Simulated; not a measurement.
**BeF (doublet): correlated methods under varied settings at distance F1–Be2 = 1.477 Å**

Aim: run BeF (doublet) at one geometry under a spread of methods, basis sets, frozen cores, active spaces and options, and see what each costs and gives.

The runs use an electronic-structure code, Gaussian basis; the settings change from run to run.

### Step 1. The geometry

The geometry derives from a PBE0/def2-TZVP stationary point (not a proven minimum). One bond is set to the value named and the two fragments are kept rigid.

2 atoms, charge 0, spin multiplicity 2.

Atoms are counted from 1 here; the program's logs count them from 0.

Bond lengths: F1–Be2 1.477 Å.

### Step 2. NEVPT4(SD)(3,2)/def2-SVP

in.yaml

```yaml
crystal:
  periodic: [false, false, false]
  atoms:
    - {symbol: F, position_ang: [0.000000, 0.000000, 0.000000]}
    - {symbol: Be, position_ang: [0.000000, 0.000000, 1.477000]}
basis:
  gaussian: {orbitals: def2-SVP}
magnetization: {spin_polarized: false, initial_magnetization: 1}
correlation: {method: fic_nevpt4_sd, electrons: all, active_space: {window: {electrons: 3, orbitals: 2}}}
```

Launch:

```sh
dft run in.yaml --threads 1 --pin off --events-out ev --progress --plain --max-ram 2393MiB
```

Standard output:

```text
Functional definition: HF
  name "HF"
  cite "Fock, Z. Phys. 61, 126 (1930) doi:10.1007/BF01340294"
  parent pbe
  exchange = exact_x
  correlation = 0
255 factors; integrals over basis functions are off by at most 4.0e-4 eV
mean field evaluation 1: about -3099.9629 eV, gradient 2.8e1 eV
mean field evaluation 2: about -3099.9950 eV, gradient 2.8e1 eV
mean field evaluation 4: about -3102.1770 eV, gradient 1.1e0 eV
mean field evaluation 8: about -3102.1922 eV, gradient 2.1e-1 eV
mean field -3102.19248114 eV, -114.0034709404 hartree, gradient 2.5e-6 eV, S^2 0.750000; 0 other end points of the search recorded, 0 dependent functions left out
reference -3102.19248114 eV, -114.0034709404 hartree; 7, 6 occupied and 16, 17 virtual orbitals, 255 factors
state -3102.19248114 eV, -114.0034709404 hartree
state -3102.19248114 eV, -114.0034709404 hartree; corrected -3107.96972198 eV, -114.2157806252 hartree
WARN: 1 active orbitals are nearly empty or full. The corrections depend on them more than the energy does, and are more stable in an active space without them
Total energy: -3107.96972198 eV, -114.2157806252 hartree
```

Run time: 1.4 s. Hardware: 1 thread of Intel Xeon at 2.50GHz, shared host.

From the report: 1 determinant; active occupations 2.00, 1.00. The report marks this result as in doubt.

### Step 3. CCSD(T) on UHF/6-31G*

in.yaml

```yaml
crystal:
  periodic: [false, false, false]
  atoms:
    - {symbol: F, position_ang: [0.000000, 0.000000, 0.000000]}
    - {symbol: Be, position_ang: [0.000000, 0.000000, 1.477000]}
basis:
  gaussian: {orbitals: "6-31G*"}
magnetization: {spin_polarized: true, initial_magnetization: 1}
correlation: {method: ccsd_t, electrons: all, diis_vectors: 2}
output: {forces: true}
```

Same command.

Standard output (excerpt; [...] marks lines left out):

```text
Functional definition: HF
  name "HF"
  cite "Fock, Z. Phys. 61, 126 (1930) doi:10.1007/BF01340294"
  parent pbe
[...]
266 factors; integrals over basis functions are off by at most 9.5e-4 eV
[...]
mean field -3104.98130738 eV, -114.1059584144 hartree, gradient 8.3e-6 eV, S^2 0.750927; 0 other end points of the search recorded, 0 dependent functions left out
reference -3104.98130738 eV, -114.1059584144 hartree; 7, 6 occupied and 23, 24 virtual orbitals, 266 factors
second order -5.54339708 eV of doubles, -0.00000000 eV of singles
cycle   1  -5.40616904 eV  change    1.4e-1 eV  update   7.4e-2
[...]
cycle  13  -5.58644007 eV  change    6.5e-7 eV  update   1.1e-6
perturbative correction -0.10831077 eV, -0.0039803474 hartree
[...]
Total energy: -3110.67605822 eV, -114.3152366476 hartree
Atom 0 at     0.000000     0.000000     0.000000 Å, force     0.000000     0.000000     2.844302 eV/Å
Atom 1 at     0.000000     0.000000     1.477000 Å, force     0.000000    -0.000000    -2.844302 eV/Å
Dipole moment:    -0.000000     0.000000     0.276329 e Å
```

Wall time 3.5 s (1 thread of Intel Xeon at 2.50GHz, shared host).

From the report: ⟨S²⟩ of the determinant 0.751 (pure doublet: 0.75); correlation -5.6948 eV; T1 0.017; largest double amplitude 0.04.

### Step 4. CASSCF(3,3)/STO-3G

in.yaml

```yaml
crystal:
  periodic: [false, false, false]
  atoms:
    - {symbol: F, position_ang: [0.000000, 0.000000, 0.000000]}
    - {symbol: Be, position_ang: [0.000000, 0.000000, 1.477000]}
basis:
  gaussian: {orbitals: STO-3G, fitting: {mean_field: def2-universal-jkfit}, point_charges: [{charge: 1.00, position_ang: [4.170, 0.171, 0.176]}]}
magnetization: {spin_polarized: false, initial_magnetization: 1}
correlation: {active_space: {window: {electrons: 3, orbitals: 3}}}
```

Same command.

Standard output:

```text
Functional definition: HF
  name "HF"
  cite "Fock, Z. Phys. 61, 126 (1930) doi:10.1007/BF01340294"
  parent pbe
  exchange = exact_x
  correlation = 0
128 factors; integrals over basis functions are off by at most 5.8e-3 eV
mean field evaluation 1: about -3058.5767 eV, gradient 1.7e1 eV
mean field evaluation 2: about -3060.1879 eV, gradient 1.1e1 eV
mean field evaluation 4: about -3060.7308 eV, gradient 2.4e-1 eV
mean field -3060.73141819 eV, -112.4798049800 hartree, gradient 2.5e-6 eV, S^2 0.750000; 0 other end points of the search recorded, 0 dependent functions left out
reference -3060.73141819 eV, -112.4798049800 hartree; 7, 6 occupied and 3, 4 virtual orbitals, 128 factors
state -3061.03125461 eV, -112.4908237654 hartree
Total energy: -3061.03125461 eV, -112.4908237654 hartree
```

Run time: 0.24 s. Hardware: 1 thread of Intel Xeon at 2.50GHz, shared host.

From the report: 9 determinants; active occupations 1.99, 1.00, 0.01.

### Step 5. CISD/def2-TZVP

in.yaml

```yaml
crystal:
  periodic: [false, false, false]
  atoms:
    - {symbol: F, position_ang: [0.000000, 0.000000, 0.000000]}
    - {symbol: Be, position_ang: [0.000000, 0.000000, 1.477000]}
basis:
  gaussian: {orbitals: def2-TZVP}
magnetization: {spin_polarized: false, initial_magnetization: 1}
correlation: {active_space: {ras: {orbitals: [6, 1, 43], electrons: 13, max_holes: 2, max_particles: 2}, fixed_orbitals: true}}
output: {forces: true}
```

Launched as before.

Standard output:

```text
Functional definition: HF
  name "HF"
  cite "Fock, Z. Phys. 61, 126 (1930) doi:10.1007/BF01340294"
  parent pbe
  exchange = exact_x
  correlation = 0
362 factors; integrals over basis functions are off by at most 7.6e-4 eV
mean field evaluation 1: about -3103.9914 eV, gradient 3.0e1 eV
mean field evaluation 2: about -3103.9954 eV, gradient 3.0e1 eV
mean field evaluation 4: about -3106.2009 eV, gradient 1.3e0 eV
mean field evaluation 8: about -3106.2259 eV, gradient 2.2e-5 eV
mean field -3106.22591847 eV, -114.1516970281 hartree, gradient 4.3e-6 eV, S^2 0.750000; 0 other end points of the search recorded, 0 dependent functions left out
reference -3106.22591847 eV, -114.1516970281 hartree; 7, 6 occupied and 43, 44 virtual orbitals, 362 factors
state -3114.80046116 eV, -114.4668056602 hartree
the calculation of the forces begins
Total energy: -3114.80046116 eV, -114.4668056602 hartree
Atom 0 at     0.000000     0.000000     0.000000 Å, force    -0.000000     0.000000     2.793253 eV/Å
Atom 1 at     0.000000     0.000000     1.477000 Å, force     0.000000    -0.000000    -2.793253 eV/Å
Dipole moment:     0.000000     0.000000     0.354083 e Å
```

It took 21 s on 1 thread of Intel Xeon at 2.50GHz, shared host; peak memory 0.3 GiB.

From the report: 47,794 determinants.

### Step 6. All runs side by side

 † marks a result that the program doubts.

```csv
level,correlated,functions,energy (eV),time
"NEVPT4(SD)(3,2)/def2-SVP †",all,23,-3107.9697,1.4 s
CCSD(T) on UHF/6-31G*,all,30,-3110.6761,3.5 s
"CASSCF(3,3)/STO-3G (beside a point charge)",,10,-3061.0313,0.24 s
CISD/def2-TZVP,all,50,-3114.8005,21 s
```

### Step 7. What came out

| quantity | value |
| --- | --- |
| runs | 4 |
| quickest | CASSCF(3,3)/STO-3G (beside a point charge), 0.24 s |
| slowest | CISD/def2-TZVP, 21 s |

What this shows: Total energies in different bases or with other cores can't be set against each other. CISD/def2-TZVP took 86 times as long as CASSCF(3,3)/STO-3G (beside a point charge).
